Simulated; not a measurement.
# SrAlGeH: a jump into a vacancy on the Al sites, part 3 of 4

This session takes SrAlGeH and sets out to estimate the barrier for vacancy migration on the Al sites.

DFT PBE, scalar-relativistic, plane waves, PAW.

### 5 Relaxing the state after the jump

input.yaml

```yaml
crystal:
  lattice:
    - [6.4051656768, -3.6980241277, 0.0]
    - [0.0, 7.3960482554, 0.0]
    - [0.0, 0.0, 9.9468484961]
  atoms:
    - { symbol: Sr, position: [0.0, 0.3333333333, 0.0010832023] }
    - { symbol: Sr, position: [0.0, 0.3333333333, 0.5010832023] }
    - { symbol: Sr, position: [0.6666666667, 0.6666666667, 0.0010832023] }
    - { symbol: Sr, position: [0.6666666667, 0.6666666667, 0.5010832023] }
    - { symbol: Sr, position: [0.3333333333, 1.0, 0.0010832023] }
    - { symbol: Sr, position: [0.3333333333, 1.0, 0.5010832023] }
    - { symbol: Al, position: [0.3333333333, 0.6666666667, 0.7291434104] }
    - { symbol: Al, position: [0.0, 0.0, 0.2291434104] }
    - { symbol: Al, position: [0.0, 0.0, 0.7291434104] }
    - { symbol: Al, position: [1.3333333333, 0.6666666667, 0.2291434104] }
    - { symbol: Al, position: [0.6666666667, 0.3333333333, 0.7291434104] }
    - { symbol: Ge, position: [0.3333333333, 0.3333333333, 0.2810257108] }
    - { symbol: Ge, position: [0.3333333333, 0.3333333333, 0.7810257108] }
    - { symbol: Ge, position: [0.0, 0.6666666667, 0.2810257108] }
    - { symbol: Ge, position: [0.0, 0.6666666667, 0.7810257108] }
    - { symbol: Ge, position: [0.6666666667, 1.0, 0.2810257108] }
    - { symbol: Ge, position: [0.6666666667, 1.0, 0.7810257108] }
    - { symbol: H, position: [0.0, 0.0, 0.0533466765] }
    - { symbol: H, position: [0.0, 0.0, 0.5533466765] }
    - { symbol: H, position: [0.6666666667, 0.3333333333, 0.0533466765] }
    - { symbol: H, position: [0.6666666667, 0.3333333333, 0.5533466765] }
    - { symbol: H, position: [0.3333333333, 0.6666666667, 0.0533466765] }
    - { symbol: H, position: [0.3333333333, 0.6666666667, 0.5533466765] }
basis:
  ecutwfc: 420
kpoints:
  mp_grid: { grid: [6, 6, 2] }
hamiltonian:
  xc: pbe
scf:
  occupations: { method: gaussian, width: 0.05 }
output:
  forces: true
  stress: true
  eigenvalues: true
  write_density: true
  write_potential: true
  elf: true
  volumetric_format: npy
relax:
  adjacent_minimum: "off"
  f_tol: 0.02
  max_steps: 50
```

Launch:

```sh
> dft run input.yaml --threads 4 --pin off --max-ram 9216MiB --backend cpu --events-out ev --progress --plain --runs-dir out
```

The program printed:

```text
Warning: output.stress: scf.convergence.dr2_threshold = 1e-7 eV (the SCF's general default) is looser than the 2.3e-9 eV advised for a printed stress (1e-10 eV for each atom of the cell: 23). What an SCF threshold leaves in a stress goes as its square root, and in the free energy as the threshold itself, and one threshold admits the most on a small cell: of the crystals measured, under no hybrid functional and no lock of the moments, on runs that ended without the residual-converged pass, on stresses that held no estimate of that error, the worst erred by over 100 MPa in a component at 1e-7 eV an atom and by under 5 at 1e-10. Every solve of this run answers to scf.convergence.dr2_threshold, and the tensor of one is reported: a single SCF on the reported geometry and on this run's grids (its basis.xc_grid and basis.ecutrho_ratio typed), with scf.convergence.dr2_threshold at 2.3e-9 eV or tighter, prints it and tightens no other solve. Else set scf.convergence.dr2_threshold to 2.3e-9 eV or tighter. The threshold is an SCF's pass mark: one that does not reach it within its budget of iterations ends unconverged, or closes short of it on a stop that the run arms, and scf.convergence.dr2_threshold's page says what that costs each kind of run
Warning: RAYON_NUM_THREADS=4 ignored (pool sized by the plan → 4); use --threads N
Engine: dft, x86_64-unknown-linux-gnu
Pseudopotentials: kind: paw
Pseudopotential: Sr, paw, valence charge 10, recommended cutoff 420 eV (normal), Sr.paw
Pseudopotential: Al, paw, valence charge 3, recommended cutoff 420 eV (normal), Al.paw
Pseudopotential: Ge, paw, valence charge 14, recommended cutoff 420 eV (normal), Ge.paw
Pseudopotential: H, paw, valence charge 1, recommended cutoff 420 eV (normal), H.paw
Functional definition: PBE
  parameter kappa = 0.804
  parameter beta = 0.06672455060314922
  exchange = pbe_x(kappa = kappa, mu = beta*pi^2/3)
  correlation = pbe_c(beta = beta)
Crystal: 23 atoms, lattice volume = 471.211 Å³
Basis set: ecut = 420 eV, 9261 PW (Γ), exchange–correlation on 100×100×144 points (8 copies of the dense FFT grid, shifted against one another)
Bands: 106, of which v1, the nominal top of the filled ones, is band 83 counted from 1 (82 counted from 0)
Symmetry: 6 space group operations
Space group: P31m (ITA 157), of the structure as read, at distance tolerance 7.8e-5 Å
k-points: 14 of 72 (time reversal used)
Non-local potential: Sr, projectors of the file, l = 0: 3, l = 1: 2, l = 2: 2
Non-local potential: Al, projectors of the file, l = 0: 2, l = 1: 2, l = 2: 1
Non-local potential: Ge, projectors of the file, l = 0: 2, l = 1: 2, l = 2: 3, l = 3: 1
Non-local potential: H, projectors of the file, l = 0: 2, l = 1: 1
PAW form: soft (Blöchl's): semilocal exchange-correlation on the pseudo side does not see the compensation charge
PAW one-centre angular grid: Sr, 110 points (default); XC on 64 Gauss nodes
PAW one-centre angular grid: Al, 110 points (default); XC on 64 Gauss nodes
PAW one-centre angular grid: Ge, 590 points (default); XC on 64 Gauss nodes
PAW one-centre angular grid: H, 110 points (default); XC on 64 Gauss nodes
Initial density: superposition of atomic densities (neutral atoms: chi_scale 0, normalization atom), corrected by the library's trained network
Initial wavefunctions: pseudopotential atomic-orbital guess
Functional: x = pbe(κ = 0.804, μ = 0.2195149727645171), c = pbe(β = 0.06672455060314922)
SCF iter   1: F=—  HF=-49827.137892 eV  |F-HF|=—  |Δ(HF+E_count)|=         —  Δρ=3.55e-3  dr2=3.30e-1  ethr=1.77e-3  ⟨swp⟩=9.5  Hψ=7497  notcnv=0  defer=118
preconditioner: auto → Kerker (q_TF=auto, 2.291 Å⁻¹)  [metal: Δε(μ)=0.043 eV  Ē_g=6.801 eV  σ=0.050 eV  W_gap=0.46  n_scr=96 (ndim 8)  ℏωp=12.9 eV  f_vac=0.000  D(μ)=10.89/eV (n_scr^D=60)]
SCF iter   2: F=—  HF=-49827.111945 eV  |F-HF|=—  |Δ(HF+E_count)|=   2.59e-2  Δρ=2.29e-3  dr2=1.84e-1  ethr=2.00e-4  ⟨swp⟩=1.4  Hψ=1713  notcnv=0  defer=175
SCF iter   3: F=—  HF=-49827.088272 eV  |F-HF|=—  |Δ(HF+E_count)|=   2.37e-2  Δρ=1.19e-3  dr2=1.76e-2  ethr=1.12e-4  ⟨swp⟩=2.4  Hψ=1706  notcnv=0  defer=175
SCF iter   4: F=—  HF=-49827.083063 eV  |F-HF|=—  |Δ(HF+E_count)|=   5.21e-3  Δρ=5.63e-4  dr2=8.04e-3  ethr=1.07e-5  ⟨swp⟩=2.0  Hψ=2096  notcnv=0  defer=175
SCF iter   5: F=—  HF=-49827.081674 eV  |F-HF|=—  |Δ(HF+E_count)|=   1.39e-3  Δρ=2.53e-4  dr2=2.30e-3  ethr=4.87e-6  ⟨swp⟩=1.9  Hψ=1527  notcnv=0  defer=212
SCF iter   6: F=—  HF=-49827.081316 eV  |F-HF|=—  |Δ(HF+E_count)|=   3.58e-4  Δρ=9.21e-5  dr2=1.50e-4  ethr=1.39e-6  ⟨swp⟩=2.9  Hψ=2118  notcnv=0  defer=231
SCF iter   7: F=—  HF=-49827.081307 eV  |F-HF|=—  |Δ(HF+E_count)|=   8.90e-6  Δρ=3.70e-5  dr2=2.28e-5  ethr=9.09e-8  ⟨swp⟩=2.0  Hψ=2138  notcnv=0  defer=231
SCF iter   8: F=-49827.081298 eV  HF=-49827.081307 eV  |F-HF|=9.51e-6  |Δ(HF+E_count)|=   2.41e-8  Δρ=2.54e-5  dr2=4.75e-6  ethr=6.06e-9  ⟨swp⟩=21.8  Hψ=16888  notcnv=0
SCF 1 converged in 8 iterations: F = -49827.081298 eV  dr2 = 4.75e-6
relax step   1: F+E_penalty+E_count = -49827.08129759 eV  Δ(F+E_penalty+E_count) = +0.000e0 eV  max|allowed force component| = 3.718e-1 eV/Å  Δτ_max = 0.0000 Å  (8 SCF iters, dr2 threshold 1.00e-5 eV, accepted)
[... from here on, the SCF cycles and remarks between the steps are left out ...]
relax step   2: F+E_penalty+E_count = -49827.13852624 eV  Δ(F+E_penalty+E_count) = -5.723e-2 eV  max|allowed force component| = 3.628e-1 eV/Å  Δτ_max = 0.1950 Å  (7 SCF iters, dr2 threshold 8.64e-6 eV, accepted)
relax step   3: F+E_penalty+E_count = -49827.26958172 eV  Δ(F+E_penalty+E_count) = -1.311e-1 eV  max|allowed force component| = 1.980e-1 eV/Å  Δτ_max = 0.0885 Å  (6 SCF iters, dr2 threshold 8.22e-6 eV, accepted)
relax step   4: F+E_penalty+E_count = -49827.32053939 eV  Δ(F+E_penalty+E_count) = -5.096e-2 eV  max|allowed force component| = 1.977e-1 eV/Å  Δτ_max = 0.1500 Å  (7 SCF iters, dr2 threshold 1.17e-5 eV, accepted)
relax step   5: F+E_penalty+E_count = -49827.36265292 eV  Δ(F+E_penalty+E_count) = -4.211e-2 eV  max|allowed force component| = 1.805e-1 eV/Å  Δτ_max = 0.1955 Å  (6 SCF iters, dr2 threshold 1.17e-5 eV, accepted)
relax step   6: F+E_penalty+E_count = -49827.40800555 eV  Δ(F+E_penalty+E_count) = -4.535e-2 eV  max|allowed force component| = 1.694e-1 eV/Å  Δτ_max = 0.1901 Å  (6 SCF iters, dr2 threshold 2.71e-5 eV, accepted)
relax step   7: F+E_penalty+E_count = -49827.44744868 eV  Δ(F+E_penalty+E_count) = -3.944e-2 eV  max|allowed force component| = 1.137e-1 eV/Å  Δτ_max = 0.1905 Å  (6 SCF iters, dr2 threshold 2.39e-5 eV, accepted)
relax step   8: F+E_penalty+E_count = -49827.45587505 eV  Δ(F+E_penalty+E_count) = -8.426e-3 eV  max|allowed force component| = 4.943e-2 eV/Å  Δτ_max = 0.0486 Å  (6 SCF iters, dr2 threshold 5.83e-6 eV, accepted)
relax step   9: F+E_penalty+E_count = -49827.45715113 eV  Δ(F+E_penalty+E_count) = -1.276e-3 eV  max|allowed force component| = 1.097e-2 eV/Å  Δτ_max = 0.0106 Å  (6 SCF iters, dr2 threshold 4.62e-7 eV, accepted)
relax step  10: F+E_penalty+E_count = -49827.45715125 eV  Δ(F+E_penalty+E_count) = -1.201e-7 eV  max|allowed force component| = 1.089e-2 eV/Å  Δτ_max = 0.0000 Å  (3 SCF iters, accepted)
SCF converged after 3 iterations
Free energy (F): -49827.457151 eV
Harris-Foulkes:  -49827.457151 eV  (|F-HF|=5.58e-8)
Internal energy: -49827.449649 eV  (E = F + TS)
E sigma→0 (E₀):  -49827.453400 eV
Entropy (-TS):   -0.007502 eV (-0.326 meV/atom)
Fermi energy:    6.813665 eV
--- Per-component energies (eV) ---
  E_band       = -1513.716914
  E_kinetic    = 2330.744800
  E_local      = -20002.483703  (includes V_loc(G=0)·N_el)
  E_nonlocal   = 3775.418224
  E_hartree    = 8046.667243
  E_xc         = -1745.088337
  E_vxc        = -1573.389928  (∫ρ·V_xc dr)
  E_paw        = -30622.981052  (= ΣΔE_a)
  E_vpaw       = -2137.342579  (= ΣTr[D̂ρ^β])
  E_aug_tail   = -0.005354  (compensation charges beyond the density's cutoff)
  E_ewald      = -11609.721470
  E_smearing   = -0.007502  (= −TS)
  E_closure    = -0.000000  (closes the sum)
  Σ components = -49827.457151   (vs F -49827.457151, Δ=0.00e0)
--- Forces (eV/Å), atoms counted from 1 ---
  atom   1  Sr    -0.00478614     0.00276328    -0.00514342
  atom   2  Sr     0.00427665    -0.00246912    -0.00235754
  atom   3  Sr     0.00000000    -0.00552656    -0.00514342
  atom   4  Sr    -0.00000000     0.00493825    -0.00235754
  atom   5  Sr     0.00478614     0.00276328    -0.00514342
  atom   6  Sr    -0.00427665    -0.00246912    -0.00235754
  atom   7  Al     0.00000000    -0.00000000     0.00138556
  atom   8  Al     0.00000000     0.00000000     0.00156593
  atom   9  Al    -0.00000000    -0.00000000     0.00138556
  atom  10  Al     0.00000000     0.00000000     0.00156593
  atom  11  Al    -0.00000000    -0.00000000    -0.00475524
  atom  12  Ge    -0.00064396     0.00037179     0.00222241
  atom  13  Ge     0.00100400    -0.00057966    -0.00266518
  atom  14  Ge     0.00064396     0.00037179     0.00222241
  atom  15  Ge    -0.00100400    -0.00057966    -0.00266518
  atom  16  Ge     0.00000000    -0.00074358     0.00222241
  atom  17  Ge     0.00000000     0.00115932    -0.00266518
  atom  18  H      0.00000000     0.00000000     0.00275542
  atom  19  H      0.00000000    -0.00000000     0.00240080
  atom  20  H      0.00000000    -0.00000000     0.00146860
  atom  21  H      0.00000000    -0.00000000     0.01089155
  atom  22  H      0.00000000     0.00000000     0.00275542
  atom  23  H      0.00000000    -0.00000000     0.00240080
  max |Σ_I F_I| component: 1.09e-5 eV/Å
--- Stress (GPa, compression-positive) ---
       -0.720034      -0.000000      -0.000000
       -0.000000      -0.720034      -0.000000
       -0.000000      -0.000000      -0.583516
  P = ⅓ Tr σ = -0.6745 GPa (-6.745 kbar)
--- Band table (eV; the first three rows and the last of 14) ---
  k-point 0: bands = ["-28.0941", "-28.0812", "-28.0812", "-28.0321", "-28.0192", "-28.0192", "-16.7510", "-16.7510", "-16.7499", "-16.7480", "-16.7479", "-16.7479", "-16.6869", "-16.6858", "-16.6858", "-16.6506", "-16.6502", "-16.6502", "-16.6356", "-16.6340", "-16.6340", "-16.4674", "-16.4673", "-16.4673", "-16.4634", "-16.4633", "-16.4633", "-16.4412", "-16.4387", "-16.4387", "-16.4386", "-16.4380", "-16.4380", "-16.4371", "-16.4363", "-16.4363", "-10.2248", "-10.2059", "-10.1835", "-10.1700", "-10.1679", "-10.1679", "-10.1610", "-10.1610", "-10.1374", "-10.1167", "-10.1164", "-10.1164", "-10.0955", "-10.0955", "-10.0354", "-10.0354", "-9.9754", "-9.9754", "-2.6319", "-1.8203", "-0.7999", "-0.7999", "-0.4203", "-0.4203", "0.7157", "0.7944", "1.1259", "1.2868", "2.4053", "2.8034", "3.2862", "3.6453", "3.6453", "4.3156", "4.5345", "4.6182", "4.6182", "5.6090", "5.9721", "5.9721", "6.1242", "6.4383", "6.4383", "6.6843", "6.6843", "7.1218", "7.6635", "7.6635", "8.2870", "8.4044", "8.9599", "9.2141", "9.2141", "9.4787", "9.6191", "9.6191", "9.9426", "9.9426", "10.0258", "10.0258", "10.5301", "10.5301", "10.9026", "11.1898", "11.1898", "11.3085", "11.3085", "11.6423", "11.6423", "11.8669"]
[... 3 lines left out ...]
--- Relaxed structure (10 steps of the walk, 10 accepted, 0 SCFs on fresh bases) ---
  F+E_penalty+E_count = -49827.45715125 eV   max|allowed force component| = 1.089e-2 eV/Å
  atoms:
    - { symbol: Sr, position: [-0.007618365086216397, 0.3333333333333333, 0.004507018160854638] }
    - { symbol: Sr, position: [-0.009809594365708774, 0.33333333333333326, 0.5106758711738839] }
    - { symbol: Sr, position: [0.6666666666666665, 0.6590483015804502, 0.004507018160854637] }
    - { symbol: Sr, position: [0.6666666666666665, 0.6568570723009578, 0.5106758711738839] }
    - { symbol: Sr, position: [0.34095169841954975, 1.0076183650862163, 0.004507018160854639] }
    - { symbol: Sr, position: [0.3431429276990422, 1.0098095943657088, 0.5106758711738839] }
    - { symbol: Al, position: [0.3333333333333333, 0.6666666666666665, 0.7338299969483335] }
    - { symbol: Al, position: [3.315930506993007e-17, -1.5743241924465427e-17, 0.22779838126037621] }
    - { symbol: Al, position: [2.5640642925777924e-17, 3.627073349984216e-18, 0.7338299969483335] }
    - { symbol: Al, position: [1.333333333333333, 0.6666666666666665, 0.22779838126037621] }
    - { symbol: Al, position: [0.6666666666666665, 0.33333333333333326, 0.7599790276028024] }
    - { symbol: Ge, position: [0.3517687401079665, 0.33333333333333326, 0.2800972260072325] }
    - { symbol: Ge, position: [0.3268639687976016, 0.33333333333333326, 0.7803398936982407] }
    - { symbol: Ge, position: [-0.01843540677463312, 0.6482312598920335, 0.2800972260072325] }
    - { symbol: Ge, position: [0.006469364535731717, 0.6731360312023983, 0.7803398936982407] }
    - { symbol: Ge, position: [0.6666666666666666, 1.0184354067746328, 0.2800972260072325] }
    - { symbol: Ge, position: [0.6666666666666666, 0.9935306354642681, 0.7803398936982407] }
    - { symbol: H, position: [2.354095597147982e-17, 2.5772298728351672e-18, 0.05072624070866196] }
    - { symbol: H, position: [2.5512045255501252e-17, 3.56277451484588e-18, 0.5575857363122085] }
    - { symbol: H, position: [0.6666666666666665, 0.33333333333333326, -0.044263497088918184] }
    - { symbol: H, position: [0.6666666666666665, 0.33333333333333326, 0.5759943215063197] }
    - { symbol: H, position: [0.3333333333333333, 0.6666666666666665, 0.05072624070866196] }
    - { symbol: H, position: [0.3333333333333333, 0.6666666666666665, 0.5575857363122085] }
```

Run time: 1.8 min. Hardware: 4 threads of Intel Xeon 6975P-C (Granite Rapids), shared host; peak memory 1.6 GiB.

The steps of the relaxation:

```
step  E - E(step 1) (eV/cell)  largest force component (eV/Å)
   1                   0.0000                          0.3718
   2                  -0.0572                          0.3628
   3                  -0.1883                          0.1980
   4                  -0.2392                          0.1977
   5                  -0.2814                          0.1805
   6                  -0.3267                          0.1694
   7                  -0.3662                          0.1137
   8                  -0.3746                          0.0494
   9                  -0.3759                          0.0110
  10                  -0.3759                          0.0109
```

Step 1 is the start.

Density in a lattice plane of the grid's cell (edges 7.40 and 9.95 Å, at 0.000 of the third edge), which holds Sr and Al and Ge and H.

Values in e/Å³, 12 rows by 8 columns:
```
 0.07  0.06  0.39  0.85  0.11  0.17  0.14  0.07
 0.14  0.12  0.05  0.05  0.17  2.23  0.87  0.20
 0.08  0.17  0.06  0.05  0.20  7.51  1.76  0.32
 0.21  0.14  0.06  0.06  0.10  0.25  0.22  0.19
 1.25  0.16  0.67  1.48  0.10  0.05  0.05  0.15
 0.32  0.10  2.01  2.33  0.23  0.05  0.04  0.08
 0.06  0.05  0.29  0.65  0.12  0.19  0.13  0.06
 0.14  0.11  0.05  0.05  0.20  2.80  0.60  0.16
 0.09  0.18  0.06  0.06  0.23 10.64  1.03  0.27
 0.17  0.15  0.06  0.05  0.11  0.27  0.21  0.19
 1.03  0.15  0.55  1.20  0.09  0.05  0.05  0.15
 0.41  0.11  2.09  2.27  0.23  0.04  0.04  0.09
```
Columns run along the first of these edges and rows up along the second, over one cell in 8 and 12 even steps from the bottom left corner. Atoms in the plane (fractional): Sr at (0.34, 0.00), Sr at (0.34, 0.51), Al at (0.00, 0.23), Al at (0.00, 0.73), Ge at (0.67, 0.28), Ge at (0.67, 0.78), H at (0.00, 0.05), H at (0.00, 0.56).

ELF in the same plane.

Ten even steps from ' ' (0.01) to '@' (1.00):
```
==::    **%%##%%##....++****==....::
......    ==**++....++****##**++::..
------::        ..==++==----++##**==
  ::==--..      --++--..    ==##%%--
::  --==::..  ..--++--..  ..==%%%%  
    ::--..      ::++++------**##**  
##**--..    ..    ::++++++++++====**
@@@@**  ::##%%##--  ..--==--::::**@@
@@@@++..##%%++##%%::  ......  ..%%@@
@@@@::..%%**  ++%%--  ..::..    ==@@
--::    **%%%%%%**..::**##**--....::
......    --++--  ::**######**==::..
======::        ..++++==--==++++++++
::==**==::..  ..--++--    ..==####==
::  ==++--..  ..--++--..  ::==####  
..  --==::..  ..--++++==--==**##++  
**++--::          --********++====++
@@@@++  ..**##**::  ::==++==::::**@@
@@@@**..##%%**%%##::  ......  ..%%@@
@@@@::..%%**  ++%%--  ..::..  ..++@@
```
Columns run along the first of these edges and rows up along the second, over one cell in 18 and 20 even steps from the bottom left corner. Atoms in the plane (fractional): Sr at (0.34, 0.00), Sr at (0.34, 0.51), Al at (0.00, 0.23), Al at (0.00, 0.73), Ge at (0.67, 0.28), Ge at (0.67, 0.78), H at (0.00, 0.05), H at (0.00, 0.56).

Both are smooth fields of the valence electrons: close to the nuclei they are not physical.

Maxima of ELF outside the ion cores: 1.00 at H; 0.88 on the Al–Ge line, 1.0 Å from Al; 0.84 beside Ge, off the lines to its neighbours, 1.4 Å from Ge.

### 6 Half-way on the straight line, unrelaxed

input.yaml

```yaml
crystal:
  lattice:
    - [6.4051656768, -3.6980241277, 0.0]
    - [0.0, 7.3960482554, 0.0]
    - [0.0, 0.0, 9.9468484961]
  atoms:
    - { symbol: Sr, position: [1.443e-07, 0.3371426602, 0.0045070267] }
    - { symbol: Sr, position: [-1.315e-07, 0.3382379991, 0.5106758505] }
    - { symbol: Sr, position: [0.6628573398, 0.6628574841, 0.0045070267] }
    - { symbol: Sr, position: [0.6617620009, 0.6617618695, 0.5106758505] }
    - { symbol: Sr, position: [0.3371425159, 0.9999998557, 0.0045070267] }
    - { symbol: Sr, position: [0.3382381305, 1.0000001315, 0.5106758505] }
    - { symbol: Al, position: [0.3333333333, 0.6666666667, 0.7469043864] }
    - { symbol: Al, position: [0.0, 0.0, 0.2277983507] }
    - { symbol: Al, position: [0.0, 0.0, 0.7338300623] }
    - { symbol: Al, position: [1.0, 0.5, 0.2277983507] }
    - { symbol: Al, position: [0.6666666667, 0.3333333333, 0.7469045776] }
    - { symbol: Ge, position: [0.3425510367, 0.3425509493, 0.2800974047] }
    - { symbol: Ge, position: [0.3300986511, 0.3300986795, 0.780339832] }
    - { symbol: Ge, position: [-8.75e-08, 0.6574489633, 0.2800974047] }
    - { symbol: Ge, position: [2.84e-08, 0.6699013489, 0.780339832] }
    - { symbol: Ge, position: [0.6574490507, 1.0000000875, 0.2800974047] }
    - { symbol: Ge, position: [0.6699013205, 0.9999999716, 0.780339832] }
    - { symbol: H, position: [0.0, 0.0, 0.0507262289] }
    - { symbol: H, position: [0.0, 0.0, 0.5575858032] }
    - { symbol: H, position: [0.6666666667, 0.3333333333, 0.00323136] }
    - { symbol: H, position: [0.6666666667, 0.3333333333, 0.5667900958] }
    - { symbol: H, position: [0.3333333333, 0.6666666667, 0.0032311892] }
    - { symbol: H, position: [0.3333333333, 0.6666666667, 0.5667898429] }
basis:
  ecutwfc: 420
kpoints:
  mp_grid: { grid: [6, 6, 2] }
hamiltonian:
  xc: pbe
scf:
  occupations: { method: gaussian, width: 0.05 }
output:
  forces: true
  stress: true
  eigenvalues: true
```

Launch:

```sh
> dft run input.yaml --threads 4 --pin off --max-ram 9216MiB --backend cpu --events-out ev --progress --plain --runs-dir out
```

The program printed, shortened:

```text
Warning: the atoms were moved onto the symmetric positions of the space group found under crystal.symmetry.tolerance 1.0e-5 (fractional; no operation is sought that the atoms, as they stand in a round, miss by more than twice it, and no atom is moved by as much as it), and the run uses [...]
Warning: RAYON_NUM_THREADS=4 ignored (pool sized by the plan → 4); use --threads N
[...]
[... 3 set-up lines as earlier in the session ...]
[...]
  atom   2  Sr     0.00000000    -0.43612452     0.75745963
  atom   3  Sr    -0.33125399    -0.12349562     0.25285541
  atom   4  Sr    -0.08573192     0.09292400    -0.01423011
  atom   5  Sr     0.33125399    -0.12349562     0.25285541
  atom   6  Sr     0.08573192     0.09292400    -0.01423011
  atom   7  Al    -0.02177647    -0.00504954     0.07405265
  atom   8  Al     0.00000000     0.73123038     0.48980873
[...]
--- Stress (GPa, compression-positive) ---
       -1.144159       0.000000       0.000000
        0.000000      29.887428      14.805823
        0.000000      14.805830       7.685015
  P = ⅓ Tr σ = 12.1428 GPa (121.428 kbar)
--- Band table (eV; the first three rows and the last of 26) ---
[...]
```

It took 22 s on 4 threads of Intel Xeon 6975P-C (Granite Rapids), shared host; peak memory 1.9 GiB.

(Continued in part 4 of 4.)
